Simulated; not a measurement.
# GaBPN: what a guessed cell relaxes into, part 3 of 4

Aim: relax a trial structure of GaBPN and see where it ends.

DFT PBE, scalar-relativistic, plane waves, PAW. Earlier steps stand in the parts before.

## (5) Another rough relaxation

The end of the coarse run is made exact in the group found at a tolerance of 0.06 Å and reduced to its primitive cell.

Input file input.yaml:

```yaml
crystal:
  lattice:
    - [3.1804682651, 0.0, 0.0]
    - [0.0, 1.4252335491, 5.2697868978]
    - [0.0, -1.4252335491, 5.2697868978]
  atoms:
    - { symbol: Ga, position: [0.5, 0.601254949, 0.601254949] }
    - { symbol: B, position: [0.0, 0.1938404157, 0.1938404157] }
    - { symbol: P, position: [0.5, 0.8746037604, 0.8746037604] }
    - { symbol: "N", position: [0.0, 0.3303018248, 0.3303018248] }
basis:
  ecutwfc: 420
kpoints:
  mp_grid: { grid: [6, 6, 6] }
hamiltonian:
  xc: pbe
scf:
  occupations: { method: gaussian, width: 0.1 }
  lower_state_search: "off"
output:
  forces: true
  stress: true
  eigenvalues: true
relax:
  adjacent_minimum: "off"
  f_tol: 0.04
  max_steps: 70
  cell: { stress_tol: 0.4 }
```

The run is started by

```
$ dft run input.yaml --threads 1 --pin off --max-ram 2560MiB --backend cpu --events-out ev --progress --plain --runs-dir out
```

Log:

```text
Warning: RAYON_NUM_THREADS=1 ignored (pool sized by the plan → 1); use --threads N
Engine: dft, x86_64-unknown-linux-gnu
Pseudopotentials: kind: paw
Pseudopotential: Ga, paw, valence charge 13, recommended cutoff 420 eV (normal), Ga.paw
Pseudopotential: B, paw, valence charge 3, recommended cutoff 420 eV (normal), B.paw
Pseudopotential: P, paw, valence charge 5, recommended cutoff 420 eV (normal), P.paw
Pseudopotential: N, paw, valence charge 5, recommended cutoff 420 eV (normal), N.paw
Functional definition: PBE
  parameter kappa = 0.804
  parameter beta = 0.06672455060314922
  exchange = pbe_x(kappa = kappa, mu = beta*pi^2/3)
  correlation = pbe_c(beta = beta)
Crystal: 4 atoms, lattice volume = 47.775 Å³
Basis set: ecut = 420 eV, 931 PW (Γ), exchange–correlation on 48×80×80 points (8 copies of the dense FFT grid, shifted against one another)
Bands: 17, of which v1, the nominal top of the filled ones, is band 13 counted from 1 (12 counted from 0)
Symmetry: 4 space group operations
Space group: Amm2 (ITA 38), of the structure as read, at distance tolerance 3.6e-5 Å
k-points: 52 of 216 (time reversal used)
Non-local potential: Ga, projectors of the file, l = 0: 2, l = 1: 2, l = 2: 3, l = 3: 1
Non-local potential: B, projectors of the file, l = 0: 2, l = 1: 2, l = 2: 1
Non-local potential: P, projectors of the file, l = 0: 2, l = 1: 2, l = 2: 2
Non-local potential: N, projectors of the file, l = 0: 2, l = 1: 2, l = 2: 1
PAW form: soft (Blöchl's): semilocal exchange-correlation on the pseudo side does not see the compensation charge
PAW one-centre angular grid: Ga, 590 points (default); XC on 64 Gauss nodes
PAW one-centre angular grid: B, 110 points (default); XC on 64 Gauss nodes
PAW one-centre angular grid: P, 110 points (default); XC on 64 Gauss nodes
PAW one-centre angular grid: N, 110 points (default); XC on 64 Gauss nodes
Initial density: superposition of atomic densities (neutral atoms: chi_scale 0, normalization atom), corrected by the library's trained network
Initial wavefunctions: pseudopotential atomic-orbital guess
Functional: x = pbe(κ = 0.804, μ = 0.2195149727645171), c = pbe(β = 0.06672455060314922)
SCF iter   1: F=—  HF=-5075.747647 eV  |F-HF|=—  |Δ(HF+E_count)|=         —  Δρ=7.09e-3  dr2=3.95e-2  ethr=1.77e-3  ⟨swp⟩=5.8  Hψ=4742  notcnv=0
preconditioner: auto → Kerker (q_TF=auto, 2.465 Å⁻¹)  [metal: Δε(μ)=0.086 eV  Ē_g=12.785 eV  σ=0.100 eV  W_gap=0.42  n_scr=14 (ndim 8)  ℏωp=27.4 eV  f_vac=0.000  D(μ)=0.99/eV (n_scr^D=2)]
SCF iter   2: F=—  HF=-5075.742470 eV  |F-HF|=—  |Δ(HF+E_count)|=   5.18e-3  Δρ=3.20e-3  dr2=7.41e-3  ethr=1.52e-4  ⟨swp⟩=1.1  Hψ=1303  notcnv=0
SCF iter   3: F=—  HF=-5075.741704 eV  |F-HF|=—  |Δ(HF+E_count)|=   7.66e-4  Δρ=1.45e-3  dr2=1.98e-3  ethr=2.85e-5  ⟨swp⟩=1.0  Hψ=874  notcnv=0
SCF iter   4: F=—  HF=-5075.741391 eV  |F-HF|=—  |Δ(HF+E_count)|=   3.12e-4  Δρ=3.99e-4  dr2=1.12e-4  ethr=7.60e-6  ⟨swp⟩=2.6  Hψ=1237  notcnv=0
SCF iter   5: F=—  HF=-5075.741379 eV  |F-HF|=—  |Δ(HF+E_count)|=   1.17e-5  Δρ=1.05e-4  dr2=7.27e-6  ethr=4.32e-7  ⟨swp⟩=2.6  Hψ=1386  notcnv=0
SCF iter   6: F=—  HF=-5075.741382 eV  |F-HF|=—  |Δ(HF+E_count)|=   2.28e-6  Δρ=2.85e-5  dr2=5.28e-7  ethr=2.79e-8  ⟨swp⟩=2.7  Hψ=1482  notcnv=0
SCF iter   7: F=—  HF=-5075.741382 eV  |F-HF|=—  |Δ(HF+E_count)|=   2.24e-7  Δρ=1.87e-5  dr2=1.29e-7  ethr=3.85e-10  ⟨swp⟩=7.3  Hψ=4396  notcnv=0
SCF iter   8: F=-5075.741382 eV  HF=-5075.741382 eV  |F-HF|=5.72e-9  |Δ(HF+E_count)|=   1.02e-7  Δρ=5.44e-6  dr2=1.88e-8  ethr=3.85e-10  ⟨swp⟩=4.2  Hψ=3202  notcnv=0
SCF 1 converged in 8 iterations: F = -5075.741382 eV  dr2 = 1.88e-8
relax step   1: F+E_penalty+E_count = -5075.74138185 eV  Δ(F+E_penalty+E_count) = +0.000e0 eV  max|allowed force component| = 7.775e-2 eV/Å  Δτ_max = 0.0000 Å  P = -0.841 GPa  Ω = 47.775 Å³  (8 SCF iters, dr2 threshold 1.00e-7 eV, accepted)
Crystal: 4 atoms, lattice volume = 47.515 Å³
Basis set: ecut = 420 eV, 943 PW (Γ), exchange–correlation on 48×80×80 points (8 copies of the dense FFT grid, shifted against one another)
Initial density: handed on by an earlier stage of this run
Initial wavefunctions: those handed on with the density
iter 1 solved again at ethr=1.93e-6 eV; its pass at ethr=3.10e-3 eV (dr2=5.02e-4 eV) is discarded
SCF iter   1: F=—  HF=-5075.743620 eV  |F-HF|=—  |Δ(HF+E_count)|=         —  Δρ=1.18e-3  dr2=5.44e-4  ethr=1.93e-6  ⟨swp⟩=2.1  Hψ=5690  notcnv=0
preconditioner: auto → Kerker (q_TF=auto, 2.467 Å⁻¹)  [metal: Δε(μ)=0.063 eV  Ē_g=12.818 eV  σ=0.100 eV  W_gap=0.34  n_scr=14 (ndim 8)  ℏωp=27.5 eV  f_vac=0.000  D(μ)=0.70/eV (n_scr^D=2)]
SCF iter   2: F=—  HF=-5075.743545 eV  |F-HF|=—  |Δ(HF+E_count)|=   7.45e-5  Δρ=6.33e-4  dr2=1.54e-4  ethr=1.93e-6  ⟨swp⟩=1.2  Hψ=922  notcnv=0
SCF iter   3: F=—  HF=-5075.743529 eV  |F-HF|=—  |Δ(HF+E_count)|=   1.63e-5  Δρ=2.16e-4  dr2=3.24e-5  ethr=5.90e-7  ⟨swp⟩=2.7  Hψ=1536  notcnv=0
SCF iter   4: F=—  HF=-5075.743523 eV  |F-HF|=—  |Δ(HF+E_count)|=   5.73e-6  Δρ=6.86e-5  dr2=3.36e-6  ethr=1.25e-7  ⟨swp⟩=2.7  Hψ=1571  notcnv=0
SCF iter   5: F=—  HF=-5075.743523 eV  |F-HF|=—  |Δ(HF+E_count)|=   2.67e-7  Δρ=3.76e-5  dr2=7.39e-7  ethr=1.29e-8  ⟨swp⟩=2.5  Hψ=1614  notcnv=0
SCF iter   6: F=-5075.743523 eV  HF=-5075.743523 eV  |F-HF|=3.38e-8  |Δ(HF+E_count)|=   2.42e-7  Δρ=1.62e-5  dr2=1.77e-7  ethr=1.54e-9  ⟨swp⟩=5.2  Hψ=4117  notcnv=0
SCF 2 converged in 6 iterations: F = -5075.743523 eV  dr2 = 1.77e-7
relax step   2: F+E_penalty+E_count = -5075.74352314 eV  Δ(F+E_penalty+E_count) = -2.141e-3 eV  max|allowed force component| = 3.644e-2 eV/Å  Δτ_max = 0.0033 Å  P = -0.196 GPa  Ω = 47.515 Å³  energy of the carried Pulay correction = +4.025e-4 eV  (6 SCF iters, dr2 threshold 4.00e-7 eV, accepted)
Crystal: 4 atoms, lattice volume = 47.451 Å³
Basis set: ecut = 420 eV, 935 PW (Γ), exchange–correlation on 48×80×80 points (8 copies of the dense FFT grid, shifted against one another)
iter 1 solved again at ethr=6.67e-7 eV; its pass at ethr=3.10e-3 eV (dr2=1.73e-4 eV) is discarded
SCF iter   1: F=—  HF=-5075.743976 eV  |F-HF|=—  |Δ(HF+E_count)|=         —  Δρ=4.58e-4  dr2=1.80e-4  ethr=6.67e-7  ⟨swp⟩=2.1  Hψ=5181  notcnv=0
preconditioner: auto → none  [insulator: Δε(μ)=0.108 eV  Ē_g=12.827 eV  σ=0.100 eV  W_gap=0.54  n_scr=14 (ndim 8)  ℏωp=27.5 eV  f_vac=0.000  D(μ)=0.73/eV (n_scr^D=2)  ε∞_Penn≈5.6]
SCF iter   2: F=—  HF=-5075.743941 eV  |F-HF|=—  |Δ(HF+E_count)|=   3.52e-5  Δρ=1.72e-4  dr2=6.13e-6  ethr=6.67e-7  ⟨swp⟩=2.0  Hψ=1073  notcnv=0
SCF iter   3: F=—  HF=-5075.743940 eV  |F-HF|=—  |Δ(HF+E_count)|=   1.08e-6  Δρ=6.60e-5  dr2=8.78e-7  ethr=2.36e-8  ⟨swp⟩=2.3  Hψ=1453  notcnv=0
iter 4 did not close the SCF: its close was put off for the readings that it lacked (scf_convergence_deferred on its scf_iter line)
SCF iter   4: F=-5075.743939 eV  HF=-5075.743940 eV  |F-HF|=1.59e-7  |Δ(HF+E_count)|=   7.99e-8  Δρ=1.87e-5  dr2=1.15e-7  ethr=3.38e-9  ⟨swp⟩=2.0  Hψ=1505  notcnv=0
iter 5 did not close the SCF: its close was put off for the readings that it lacked (scf_convergence_deferred on its scf_iter line)
SCF iter   5: F=-5075.743940 eV  HF=-5075.743940 eV  |F-HF|=1.13e-9  |Δ(HF+E_count)|=   5.04e-8  Δρ=4.89e-6  dr2=6.06e-9  ethr=4.42e-10  ⟨swp⟩=2.0  Hψ=1495  notcnv=0
SCF iter   6: F=-5075.743940 eV  HF=-5075.743940 eV  |F-HF|=1.54e-9  |Δ(HF+E_count)|=   3.11e-9  Δρ=1.35e-6  dr2=1.83e-9  ethr=2.33e-11  ⟨swp⟩=2.5  Hψ=3017  notcnv=0
SCF 3 converged in 6 iterations: F = -5075.743940 eV  dr2 = 1.83e-9
relax step   3: F+E_penalty+E_count = -5075.74393954 eV  Δ(F+E_penalty+E_count) = -4.164e-4 eV  max|allowed force component| = 9.153e-3 eV/Å  Δτ_max = 0.0011 Å  P = -0.055 GPa  Ω = 47.451 Å³  energy of the carried Pulay correction = +5.022e-4 eV  (6 SCF iters, dr2 threshold 4.00e-7 eV, accepted)
Initial wavefunctions: pseudopotential atomic-orbital guess (no wavefunctions were taken with the density)
iter 1 solved again at ethr=4.79e-8 eV; its pass at ethr=3.10e-3 eV (dr2=1.25e-5 eV) is discarded
SCF iter   1: F=—  HF=-5075.743422 eV  |F-HF|=—  |Δ(HF+E_count)|=         —  Δρ=5.82e-5  dr2=9.30e-8  ethr=4.79e-8  ⟨swp⟩=3.4  Hψ=7389  notcnv=0
preconditioner: auto → Kerker (q_TF=auto, 2.468 Å⁻¹)  [metal: Δε(μ)=0.098 eV  Ē_g=12.824 eV  σ=0.100 eV  W_gap=0.50  n_scr=14 (ndim 8)  ℏωp=27.5 eV  f_vac=0.000  D(μ)=0.72/eV (n_scr^D=2)]
SCF iter   2: F=—  HF=-5075.743431 eV  |F-HF|=—  |Δ(HF+E_count)|=   8.45e-6  Δρ=3.03e-5  dr2=3.31e-8  ethr=3.58e-10  ⟨swp⟩=2.0  Hψ=1545  notcnv=0
SCF iter   3: F=—  HF=-5075.743432 eV  |F-HF|=—  |Δ(HF+E_count)|=   1.82e-6  Δρ=8.81e-6  dr2=2.45e-9  ethr=9.85e-12  ⟨swp⟩=4.5  Hψ=4727  notcnv=0
SCF iter   4: F=-5075.743433 eV  HF=-5075.743433 eV  |F-HF|=9.45e-10  |Δ(HF+E_count)|=   1.55e-7  Δρ=9.85e-7  dr2=2.51e-10  ethr=9.43e-12  ⟨swp⟩=4.0  Hψ=3073  notcnv=0
SCF 4 converged in 4 iterations: F = -5075.743433 eV  dr2 = 2.51e-10
relax step   4: F+E_penalty+E_count = -5075.74343265 eV  Δ(F+E_penalty+E_count) = +5.069e-4 eV  max|allowed force component| = 9.191e-3 eV/Å  Δτ_max = 0.0000 Å  P = -0.070 GPa  Ω = 47.451 Å³  stress off target by 1.01e-1 GPa  SCF on the basis re-selected at this cell (its energy is not comparable with the rows above)  (4 SCF iters)
basis re-selected at this cell: Δ(F+E_penalty+E_count) = +5.069e-4 eV, ΔP = -0.015 GPa vs the last step (what re-selecting the basis moved, of the pressure what is left beyond the Pulay correction that the steps carried, after the strain that the cell walked since its last selection, with what the two solves' SCF thresholds leave and, on support functions, any second-order correction that the steps lacked; it is no measure of the basis error at this ecutwfc). This SCF's stress stands 1.01e-1 GPa from its target on what of the cell is left free (relax.cell.stress_tol is 4.00e-1 GPa) and its largest allowed force component is 9.19e-3 eV/Å (relax.f_tol is 4.00e-2 eV/Å): within both
SCF converged after 4 iterations
Free energy (F): -5075.743433 eV
Harris-Foulkes:  -5075.743433 eV  (|F-HF|=9.45e-10)
Internal energy: -5075.739813 eV  (E = F + TS)
E sigma→0 (E₀):  -5075.741623 eV
Entropy (-TS):   -0.003619 eV (-0.905 meV/atom)
Fermi energy:    10.067624 eV
--- Per-component energies (eV) ---
  E_band       = 5.761338
  E_kinetic    = 358.758035
  E_local      = -2188.769135  (includes V_loc(G=0)·N_el)
  E_nonlocal   = 516.633237
  E_hartree    = 994.352510
  E_xc         = -220.724144
  E_vxc        = -230.728995  (∫ρ·V_xc dr)
  E_paw        = -2762.723341  (= ΣΔE_a)
  E_vpaw       = -438.837665  (= ΣTr[D̂ρ^β])
  E_aug_tail   = -0.000013  (compensation charges beyond the density's cutoff)
  E_ewald      = -1773.266962
  E_smearing   = -0.003619  (= −TS)
  E_closure    = -0.000000  (closes the sum)
  Σ components = -5075.743433   (vs F -5075.743433, Δ=0.00e0)
--- Forces (eV/Å), atoms counted from 1 ---
  atom   1  Ga     0.00000000     0.00000000     0.00918970
  atom   2  B      0.00000000     0.00000000     0.00334879
  atom   3  P      0.00000000     0.00000000    -0.00657214
  atom   4  N      0.00000000     0.00000000    -0.00597030
  max |Σ_I F_I| component: 3.95e-6 eV/Å
--- Stress (GPa, compression-positive) ---
       -0.101353       0.000000       0.000000
        0.000000      -0.081228       0.000000
        0.000000       0.000000      -0.027364
  P = ⅓ Tr σ = -0.0700 GPa (-0.700 kbar)
--- Band table (eV; the first three rows and the last of 52) ---
  k-point 0: bands = ["-8.1688", "-4.8316", "-4.7354", "-4.6276", "-4.5788", "-4.5463", "-0.2136", "-0.0013", "4.5356", "5.8244", "6.6452", "8.0845", "11.4027", "13.3034", "14.1373", "14.8412", "15.8421"]
  k-point 1: bands = ["-7.8209", "-4.7521", "-4.7217", "-4.6259", "-4.6230", "-4.5846", "-0.2943", "0.6497", "4.1564", "4.8849", "7.4566", "8.0824", "10.9022", "11.7819", "14.1954", "14.3784", "14.6261"]
  k-point 2: bands = ["-6.9291", "-4.7294", "-4.6944", "-4.6679", "-4.6054", "-4.5800", "-0.6251", "1.3379", "3.6944", "5.7741", "6.0829", "8.4687", "9.5679", "11.7156", "12.3148", "13.2691", "13.9490"]
  k-point 51: bands = ["-6.7522", "-4.8109", "-4.6497", "-4.6016", "-4.5980", "-4.5691", "-2.5191", "1.7046", "1.8543", "5.5496", "7.5984", "8.8489", "11.6026", "11.6035", "12.4811", "13.0587", "15.4292"]
--- Relaxed structure (3 steps of the walk, 3 accepted, 1 SCFs on fresh bases) ---
  F+E_penalty+E_count = -5075.74343265 eV   max|allowed force component| = 9.191e-3 eV/Å   (the final SCF, on the basis selected at the relaxed cell)
  cell:  # Å, volume = 47.4508 Å³
    - [3.1882638565312655, 0.0, 0.0]
    - [0.0, 1.416186961206512, 5.254593632156633]
    - [0.0, -1.416186961206512, 5.254593632156633]
  atoms:
    - { symbol: Ga, position: [0.5, 0.6014389088164429, 0.6014389088164429] }
    - { symbol: B, position: [0.0, 0.1935132754172125, 0.1935132754172125] }
    - { symbol: P, position: [0.5, 0.8748591775673273, 0.8748591775673273] }
    - { symbol: N, position: [0.0, 0.33018958809901755, 0.33018958809901755] }
```

Wall time 43 s (1 thread of Intel Xeon at 2.50GHz (Skylake/Cascade Lake), shared host); peak memory 0.41 GiB.

Step by step:

| step | energy from step 1 (eV/cell) | largest force component (eV/Å) | pressure (GPa) | volume (Å³) |
| --- | --- | --- | --- | --- |
| 1 | 0.0000 | 0.0777 | -0.84 | 47.77 |
| 2 | -0.0021 | 0.0364 | -0.20 | 47.52 |
| 3 | -0.0026 | 0.0092 | -0.06 | 47.45 |
| 4 | -0.0021 | 0.0092 | -0.07 | 47.45 |

Step 1 is the start. Step 4 repeats the geometry before it on a plane-wave basis chosen anew for that cell, so its energy need not be comparable with the rows above.

Lengths and angles in the start's conventional setting:

|  | before | after | change |
| --- | --- | --- | --- |
| a (Å) | 3.180 | 3.188 | +0.2 % |
| b (Å) | 2.850 | 2.832 | -0.6 % |
| c (Å) | 10.540 | 10.509 | -0.3 % |
| volume (Å³/atom) | 11.94 | 11.86 | -0.7 % |
| shortest distance (Å) | 1.438 | 1.436 | -0.1 % |
| space group (0.01 Å) | Amm2 | Amm2 | same |

Forces and stress were held to the start's 4 operations: a distortion of lower symmetry was not tested.

## (6) Spin check on a coarse mesh

Input file input.yaml:

```yaml
crystal:
  lattice:
    - [3.1882638565, 0.0, 0.0]
    - [0.0, 1.4161869612, 5.2545936322]
    - [0.0, -1.4161869612, 5.2545936322]
  atoms:
    - { symbol: Ga, position: [0.5, 0.3985610912, 0.3985610912] }
    - { symbol: B, position: [0.0, 0.8064867246, 0.8064867246] }
    - { symbol: P, position: [0.5, 0.1251408224, 0.1251408224] }
    - { symbol: "N", position: [0.0, 0.6698104119, 0.6698104119], spin: 1.0 }
basis:
  ecutwfc: 420
kpoints:
  mp_grid: { grid: [6, 6, 6] }
hamiltonian:
  xc: pbe
scf:
  occupations: { method: gaussian, width: 0.1 }
  lower_state_search: "off"
output:
  forces: true
  stress: true
  eigenvalues: true
  populations: true
magnetization:
  spin_polarized: true
```

The run is started by

```
$ dft run input.yaml --threads 1 --pin off --max-ram 2560MiB --backend cpu --events-out ev --progress --plain --runs-dir out
```

Log (excerpt; [...] marks lines left out):

```text
[...]
SCF converged after 16 iterations
Magnetization: 0.0000 μB (13.0000 up, 13.0000 down)
Absolute magnetization: 0.0000 μB (∫|ρ↑−ρ↓|, with the PAW one-centre terms)
Spin contamination: 0.0000 ħ² per cell (⟨S²⟩ above its minimum at these occupations)
[...]
  k-point 0 ↑: bands = ["-8.1688", "-4.8317", "-4.7355", "-4.6277", "-4.5789", "-4.5464", "-0.2136", "-0.0013", "4.5356", "5.8244", "6.6452", "8.0845", "11.4027", "13.3034", "14.1373", "14.8412", "15.8421", "16.5351"]
[...]
--- Löwdin populations: 4 sites ---
  site symbol       q [e]    m [muB]
     0     Ga     12.8339    -0.0000
     1      B      3.1441     0.0000
     2      P      4.3698     0.0000
     3      N      5.4963    -0.0000
  spilling = 0.006002 (of n_electrons = 26.000000)
```

Run time: 36 s. Hardware: 1 thread of Intel Xeon at 2.50GHz (Skylake/Cascade Lake), shared host; peak memory 0.44 GiB.

By site:

```tsv
atom	Löwdin electrons
Ga1	12.83
B2	3.14
P3	4.37
N4	5.50
```

The Löwdin counts miss 0.16 of the 26 electrons, which the atomic orbitals do not span, so they are no charges.

The same cell is solved with trial moments on N. The largest site moment that stays is 0.00 μB and the cell's total 0.00 μB. The workflow keeps spin only above 0.25 μB on a site, so the next run goes without spin.

(Continued in part 4 of 4.)
